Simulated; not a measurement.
## PrNiAs: single point with PBE

PrNiAs:

```
CELL_PARAMETERS angstrom
4.11228 0.00000 0.00000
-2.05614 3.56134 0.00000
0.00000 0.00000 4.10796
ATOMIC_POSITIONS crystal
Pr 0.66995 0.32518 0.50009
As 0.99956 0.99690 0.99968
Ni 0.32436 0.64827 0.98983
```

The cell comes from a database or a generator and needn't be the stable form of this composition.

The cell isn't the ideal one: atoms moved at random, drawn with an rms of 0.05 Å.

| Property | Result |
| --- | --- |
| Program | unnamed code |
| Task | single point |
| Functional | PBE |
| Potentials or basis | built-in PAW |
| Cutoff | 420 eV (not typed: the program's choice for these potentials) |
| k mesh | 8 × 8 × 7 |
| Occupations | fermi-dirac, width 0.05 eV |
| Spin | collinear spin, ferromagnetic start |
| Starting moments | [2.0, 0.0, 1.0] μB |

```
Pressure               : -1.0 GPa
Band gap on the k mesh : none (metal or under the smearing width)
Net moment             : 2.14 μB per cell
Absolute moment        : 2.55 μB per cell
Site moments           : Pr +2.08; As -0.03; Ni -0.15 μB
```

Stress tensor (GPa, compression positive):
```
-1.05 -0.24  0.01
-0.24  0.88 -0.03
 0.01 -0.03 -2.76
```

Levels at points of the mesh, in eV from the Fermi level:
Spin up:
```csv
k point,band 22,band 23,band 24,band 25,band 26,band 27
"(0.00, 0.00, 0.00)",-0.20,-0.10,0.17,0.22,0.32,0.51
"(0.00, -0.50, 0.00)",-0.48,-0.18,-0.14,0.08,0.16,0.23
"(-0.50, 0.00, 0.00)",-0.56,-0.18,-0.15,0.06,0.18,0.22
"(-0.50, -0.50, 0.00)",-0.56,-0.18,-0.15,0.05,0.19,0.23
```
Spin down:
```tsv
k point	band 19	band 20	band 21	band 22	band 23	band 24	band 25	band 26
(0.00, 0.00, 0.00)	-1.76	-1.15	-0.09	0.04	0.30	1.28	1.29	1.34
(0.00, -0.50, 0.00)	-1.91	-1.90	-1.04	-0.50	0.49	1.16	1.29	1.33
(-0.50, 0.00, 0.00)	-1.90	-1.84	-0.91	-0.58	0.45	1.18	1.28	1.32
(-0.50, -0.50, 0.00)	-1.92	-1.83	-0.92	-0.58	0.47	1.19	1.28	1.32
```

Wall time 2.9 min on 2 threads of Arm Neoverse V1, with other jobs on the host, peak memory 0.89 GiB.

Caveat: the magnetic or orbital state may not be the lowest; spin-orbit coupling is left out, which moves the levels of the heavy elements; a cell with one magnetic atom can't hold antiferromagnetic order, which such compounds often take; without U or exact exchange the f levels are misplaced, which can shift volumes; the starting moments weren't kept. The state reached can hang on the start; a lower one may exist.
